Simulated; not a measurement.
# AlH₆OPSi: single points with varied inputs, part 2 of 2

Gaussian basis; the settings change from run to run.

### 7 wB97X-V/cc-pVDZ

This run has coordinates scaled by 0.96, the search for lower states set to off.

in.yaml

```yaml
crystal:
  periodic: [false, false, false]
  atoms:
    - {symbol: Al, position_ang: [0.094513, 2.270026, -0.205463]}
    - {symbol: O, position_ang: [0.412952, 0.788873, -0.972344]}
    - {symbol: P, position_ang: [0.596071, 0.018233, 0.380563]}
    - {symbol: Si, position_ang: [-0.517603, -1.826522, 0.146937]}
    - {symbol: H, position_ang: [-1.361777, 2.638411, -0.000835]}
    - {symbol: H, position_ang: [1.268902, 3.208499, -0.007792]}
    - {symbol: H, position_ang: [1.854600, -0.506720, 0.314663]}
    - {symbol: H, position_ang: [-0.164849, -2.479689, -1.070343]}
    - {symbol: H, position_ang: [-0.197254, -2.650610, 1.267121]}
    - {symbol: H, position_ang: [-1.905682, -1.509558, 0.150375]}
basis:
  gaussian: {orbitals: cc-pVDZ}
hamiltonian: {xc: {name: wB97X-V}}
scf: {lower_state_search: off}
```

On the command line:

```sh
> dft run in.yaml --threads 2 --pin off --events-out ev --progress --plain --max-ram 4352MiB
```

The log of the run:

```text
Functional definition: wB97X-V
  name "wB97X-V"
  cite "Mardirossian & Head-Gordon, Phys. Chem. Chem. Phys. 16, 9904 (2014) doi:10.1039/C3CP54374A"
  cite "Becke, J. Chem. Phys. 107, 8554 (1997) doi:10.1063/1.475007"
  cite "Vydrov & Van Voorhis, J. Chem. Phys. 133, 244103 (2010) doi:10.1063/1.3521275"
  parameter omega = 0.3/bohr
  parameter cx = 0.167
  parameter cx1 = 0.603
  parameter cx2 = 1.194
  parameter css0 = 0.556
  parameter css1 = -0.257
  parameter cos0 = 1.219
  parameter cos1 = -1.850
  parameter b = 6.0
  parameter c = 0.01
  exchange = spin_sum(e_x_unif_sr(omega)*poly(b97_u_x, 1 - cx, cx1, cx2)) + cx*exact_x_sr(omega) + exact_x_lr(omega)
  correlation = spin_sum(e_c_pw_same_spin*poly(b97_u_same, css0, css1))
      + integral(e_c_pw_opposite_spin*poly(b97_u_opposite, cos0, cos1)) + vv10(b, c)
these checks for a lower state are left out or cut short: stability, starts, cluster_reference, orbital_swaps, neighbouring_geometries, increment
939 factors; integrals over basis functions are off by at most 1.1e-3 eV
326 factors; integrals over basis functions are off by at most 7.6e-6 eV
mean field evaluation 1: about -25899.1646 eV, gradient 4.6e1 eV
mean field evaluation 2: about -25897.0972 eV, gradient 5.9e1 eV
mean field evaluation 4: about -25903.1030 eV, gradient 4.3e-1 eV
mean field evaluation 8: about -25903.2303 eV, gradient 4.6e-2 eV
mean field evaluation 16: about -25903.2303 eV, gradient 7.9e-5 eV
mean field -25903.23033361 eV, -951.9261569200 hartree, gradient 8.8e-6 eV, S^2 0.000000; 0 other end points of the search recorded, 0 dependent functions left out
reference -25903.23033120 eV, -951.9261568315 hartree; 28, 28 occupied and 70, 70 virtual orbitals, 939 factors
Total energy: -25903.23033120 eV, -951.9261568315 hartree
Checks for a lower state left out: stability, starts, cluster_reference, orbital_swaps, neighbouring_geometries, increment
```

It took 5.5 s on 2 threads of Arm Neoverse V1, shared host.

### 8 wB97X/6-31G*

This run has atoms shaken by 0.03 Å.

in.yaml

```yaml
crystal:
  periodic: [false, false, false]
  atoms:
    - {symbol: Al, position_ang: [0.091470, 2.382017, -0.247733]}
    - {symbol: O, position_ang: [0.422448, 0.809478, -0.992014]}
    - {symbol: P, position_ang: [0.622709, 0.010273, 0.351761]}
    - {symbol: Si, position_ang: [-0.528529, -1.920161, 0.178205]}
    - {symbol: H, position_ang: [-1.375155, 2.788669, -0.000814]}
    - {symbol: H, position_ang: [1.262737, 3.342400, 0.024171]}
    - {symbol: H, position_ang: [1.940340, -0.600465, 0.375093]}
    - {symbol: H, position_ang: [-0.156532, -2.524668, -1.081823]}
    - {symbol: H, position_ang: [-0.222356, -2.749346, 1.338727]}
    - {symbol: H, position_ang: [-1.977241, -1.560302, 0.187314]}
basis:
  gaussian: {orbitals: "6-31G*"}
hamiltonian: {xc: {name: wB97X}}
```

Same command.

The log of the run:

```text
Functional definition: wB97X
  name "wB97X"
  cite "Chai & Head-Gordon, J. Chem. Phys. 128, 084106 (2008) doi:10.1063/1.2834918"
  cite "Becke, J. Chem. Phys. 107, 8554 (1997) doi:10.1063/1.475007"
  parameter omega = 0.3/bohr
  parameter cx = 0.157706
  parameter cx1 = 0.726479
  parameter cx2 = 1.04760
  parameter cx3 = -5.70635
  parameter cx4 = 13.2794
  parameter css1 = -4.33879
  parameter css2 = 18.2308
  parameter css3 = -31.7430
  parameter css4 = 17.2901
  parameter cos1 = 2.37031
  parameter cos2 = -11.3995
  parameter cos3 = 6.58405
  parameter cos4 = -3.78132
  # The coefficients of nought are those of the uniform gas.
  exchange = spin_sum(e_x_unif_sr(omega)*poly(b97_u_x, 1 - cx, cx1, cx2, cx3, cx4)) + cx*exact_x_sr(omega)
      + exact_x_lr(omega)
  correlation = spin_sum(e_c_pw_same_spin*poly(b97_u_same, 1, css1, css2, css3, css4))
      + integral(e_c_pw_opposite_spin*poly(b97_u_opposite, 1, cos1, cos2, cos3, cos4))
816 factors; integrals over basis functions are off by at most 7.9e-4 eV
273 factors; integrals over basis functions are off by at most 4.9e-6 eV
mean field evaluation 1: about -25901.7301 eV, gradient 4.7e1 eV
mean field evaluation 2: about -25899.0939 eV, gradient 6.3e1 eV
mean field evaluation 4: about -25905.9326 eV, gradient 5.2e-1 eV
mean field evaluation 8: about -25906.0788 eV, gradient 4.3e-2 eV
mean field evaluation 16: about -25906.0788 eV, gradient 9.1e-5 eV
mean field -25906.07880661 eV, -952.0308363721 hartree, gradient 2.5e-5 eV, S^2 0.000000; 0 other end points of the search recorded, 0 dependent functions left out
reference -25906.07876380 eV, -952.0308347989 hartree; 28, 28 occupied and 56, 56 virtual orbitals, 816 factors
Total energy: -25906.07876380 eV, -952.0308347989 hartree
```

It took 5.5 s on 2 threads of Arm Neoverse V1, shared host.

### 9 SVWN5/aug-cc-pVTZ

This run has atoms shaken by 0.03 Å, a point charge of -1.00 e beside it, relativity set to scalar, the search for lower states set to full.

in.yaml

```yaml
crystal:
  periodic: [false, false, false]
  atoms:
    - {symbol: Al, position_ang: [0.121130, 2.369294, -0.252973]}
    - {symbol: O, position_ang: [0.382437, 0.850261, -1.023947]}
    - {symbol: P, position_ang: [0.591528, 0.041405, 0.446072]}
    - {symbol: Si, position_ang: [-0.541117, -1.888287, 0.188496]}
    - {symbol: H, position_ang: [-1.454414, 2.695223, -0.059383]}
    - {symbol: H, position_ang: [1.328766, 3.294556, 0.060112]}
    - {symbol: H, position_ang: [1.956357, -0.549872, 0.332576]}
    - {symbol: H, position_ang: [-0.172154, -2.562096, -1.086726]}
    - {symbol: H, position_ang: [-0.191575, -2.738148, 1.281891]}
    - {symbol: H, position_ang: [-2.037973, -1.571162, 0.122617]}
basis:
  gaussian: {orbitals: aug-cc-pVTZ, point_charges: [{charge: -1.00, position_ang: [6.415, -0.766, 0.479]}]}
hamiltonian: {xc: {name: SVWN5}, pseudopotentials: {relativity: scalar}}
scf: {lower_state_search: full}
output: {forces: true}
```

Same command.

The log of the run:

```text
Functional definition: SVWN5
  name "SVWN5"
  cite "Dirac, Proc. Camb. Phil. Soc. 26, 376 (1930) doi:10.1017/S0305004100016108"
  cite "Slater, Phys. Rev. 81, 385 (1951) doi:10.1103/PhysRev.81.385"
  cite "Vosko, Wilk & Nusair, Can. J. Phys. 58, 1200 (1980) doi:10.1139/p80-159"
  exchange = slater_x
  correlation = vwn5_c
1620 factors; their error is unknown
mean field evaluation 1: about -25838.2473 eV, gradient 6.9e1 eV
mean field evaluation 2: about -25718.3130 eV, gradient 2.0e2 eV
mean field evaluation 4: about -25846.3602 eV, gradient 1.7e1 eV
mean field evaluation 8: about -25847.2284 eV, gradient 1.5e-1 eV
mean field evaluation 16: about -25847.1994 eV, gradient 2.9e-3 eV
mean field -25847.19937147 eV, -949.8670570405 hartree, gradient 5.6e-5 eV, S^2 0.000000; 0 other end points of the search recorded, 0 dependent functions left out
the calculation of the forces begins
reference -25847.19945289 eV, -949.8670600325 hartree; 28, 28 occupied and 306, 306 virtual orbitals, 1620 factors
Total energy: -25847.19945289 eV, -949.8670600325 hartree
Relativity: scalar
Atom 0 at     0.121130     2.369294    -0.252973 Å, force    -0.847745     0.320267     0.463089 eV/Å
Atom 1 at     0.382437     0.850261    -1.023947 Å, force     0.295693    -1.253822     0.277617 eV/Å
Atom 2 at     0.591528     0.041405     0.446072 Å, force     0.821337    -0.047636    -0.763759 eV/Å
Atom 3 at    -0.541117    -1.888287     0.188496 Å, force    -0.764446     1.010384    -1.175105 eV/Å
Atom 4 at    -1.454414     2.695223    -0.059383 Å, force     0.295189     0.106094    -0.029714 eV/Å
Atom 5 at     1.328766     3.294556     0.060112 Å, force     0.310023     0.355192     0.031587 eV/Å
Atom 6 at     1.956357    -0.549872     0.332576 Å, force    -0.835733     0.428768     0.066711 eV/Å
Atom 7 at    -0.172154    -2.562096    -1.086726 Å, force     0.059585    -0.029524    -0.124424 eV/Å
Atom 8 at    -0.191575    -2.738148     1.281891 Å, force     0.207172    -0.733650     1.083519 eV/Å
Atom 9 at    -2.037973    -1.571162     0.122617 Å, force     0.526164    -0.143914     0.163169 eV/Å
Dipole moment:     0.356561    -0.309026     0.127775 e Å
```

Wall time 7.5 s (2 threads of Arm Neoverse V1, shared host); peak memory 0.59 GiB.

Largest force 1.728 eV/Å, dipole 2.35 D.

### 10 MP2/cc-pVDZ

Set apart from the defaults: charge -1, multiplicity 2, density fitting with cc-pVTZ-jkfit, relativity set to none, correlated electrons set to outside_noble_gas.

in.yaml

```yaml
crystal:
  periodic: [false, false, false]
  atoms:
    - {symbol: Al, position_ang: [0.098451, 2.364610, -0.214023]}
    - {symbol: O, position_ang: [0.430159, 0.821743, -1.012859]}
    - {symbol: P, position_ang: [0.620908, 0.018993, 0.396419]}
    - {symbol: Si, position_ang: [-0.539170, -1.902627, 0.153059]}
    - {symbol: H, position_ang: [-1.418518, 2.748344, -0.000870]}
    - {symbol: H, position_ang: [1.321772, 3.342187, -0.008116]}
    - {symbol: H, position_ang: [1.931875, -0.527833, 0.327774]}
    - {symbol: H, position_ang: [-0.171718, -2.583009, -1.114941]}
    - {symbol: H, position_ang: [-0.205473, -2.761052, 1.319918]}
    - {symbol: H, position_ang: [-1.985085, -1.572456, 0.156641]}
basis:
  gaussian: {orbitals: cc-pVDZ, fitting: {mean_field: cc-pVTZ-jkfit}}
total_charge: -1
magnetization: {spin_polarized: true, initial_magnetization: 1}
hamiltonian: {xc: {name: HF}, pseudopotentials: {relativity: none}}
correlation: {method: mp2, electrons: outside_noble_gas}
output: {forces: true}
```

The command is unchanged.

The log of the run:

```text
Functional definition: HF
  name "HF"
  cite "Fock, Z. Phys. 61, 126 (1930) doi:10.1007/BF01340294"
  parent pbe
  exchange = exact_x
  correlation = 0
622 factors; integrals over basis functions are off by at most 1.1e-1 eV
mean field evaluation 1: about -25845.9154 eV, gradient 1.8e1 eV
mean field evaluation 2: about -25847.9766 eV, gradient 8.6e0 eV
mean field evaluation 4: about -25848.4368 eV, gradient 1.0e0 eV
mean field evaluation 8: about -25848.4589 eV, gradient 2.5e-6 eV
mean field evaluation 16: about -25848.4585 eV, gradient 7.6e-2 eV
mean field -25848.45889699 eV, -949.9133437498 hartree, gradient 2.5e-6 eV, S^2 0.773996; 3 other end points of the search recorded, 0 dependent functions left out
16 core orbitals not correlated: weight in the atoms' cores, before any rotation towards them, 1.000 or more for the frozen orbitals, at most 0.000 for the correlated occupied ones
reference -25848.45889699 eV, -949.9133437498 hartree; 13, 12 occupied and 69, 70 virtual orbitals, 622 factors
second order -13.40228504 eV of doubles, -0.00000000 eV of singles
the calculation of the forces begins
Total energy: -25861.86118204 eV, -950.4058686407 hartree
Atom 0 at     0.098451     2.364610    -0.214023 Å, force    -0.423349     2.408417     0.666658 eV/Å
Atom 1 at     0.430159     0.821743    -1.012859 Å, force     0.108426    -1.086154    -1.462334 eV/Å
Atom 2 at     0.620908     0.018993     0.396419 Å, force     0.079418    -0.559255     2.088539 eV/Å
Atom 3 at    -0.539170    -1.902627     0.153059 Å, force     0.472575     0.105016    -0.582248 eV/Å
Atom 4 at    -1.418518     2.748344    -0.000870 Å, force    -0.292279     0.151887    -0.170406 eV/Å
Atom 5 at     1.321772     3.342187    -0.008116 Å, force     0.195159     0.292259    -0.234585 eV/Å
Atom 6 at     1.931875    -0.527833     0.327774 Å, force     0.430199    -0.400100    -0.242593 eV/Å
Atom 7 at    -0.171718    -2.583009    -1.114941 Å, force    -0.330554    -0.574592    -0.186487 eV/Å
Atom 8 at    -0.205473    -2.761052     1.319918 Å, force    -0.055941    -0.237764     0.108423 eV/Å
Atom 9 at    -1.985085    -1.572456     0.156641 Å, force    -0.183656    -0.099714     0.015031 eV/Å
Dipole moment:     0.042362    -1.396285     0.148373 e Å
```

Run time: 4 s. Hardware: 2 threads of Arm Neoverse V1, shared host.

Largest force 2.535 eV/Å, ⟨S²⟩ 0.774.

### 11 The runs in one table

| level | charge | multiplicity | geometry | functions | energy (eV) | time |
| --- | --- | --- | --- | --- | --- | --- |
| B3LYP5/def2-TZVP | 0 | 3 | relaxed | 178 | -25903.071 | 10 s |
| SPW92/6-31G* | 0 | 1 | relaxed | 84 | -25796.430 | 1.1 s |
| B3LYP5/aug-pcseg-2 | 0 | 1 | scaled | 334 | -25899.833 | 12 s |
| BHLYP/6-31G | -1 | 2 | relaxed | 60 | -25901.406 | 3.3 s |
| wB97/def2-mTZVP | 1 | 2 | relaxed | 108 | -25899.377 | 29 s |
| wB97X-V/cc-pVDZ | 0 | 1 | scaled | 98 | -25903.230 | 5.5 s |
| wB97X/6-31G* | 0 | 1 | shaken | 84 | -25906.079 | 5.5 s |
| SVWN5/aug-cc-pVTZ | 0 | 1 | shaken, point charge | 334 | -25847.199 | 7.5 s |
| MP2/cc-pVDZ | -1 | 2 | relaxed | 98 | -25861.861 | 4 s |

### 12 Outcome

What follows sums up all 2 parts.

| quantity | value |
| --- | --- |
| runs | 9 |
| quickest | SPW92/6-31G*, 1.1 s |
| slowest | wB97/def2-mTZVP, 29 s |

What this shows: The runs differ in state or geometry as well as level, so their energies can't be set against each other. Run time spans a factor of 26, from SPW92/6-31G* to wB97/def2-mTZVP. The jobs differ in tasks and options as well as level. At the PBE0-D4/def2-TZVP geometry and in the same state, runs without warnings or point charges leave forces up to 0.78 eV/Å (SPW92/6-31G*).
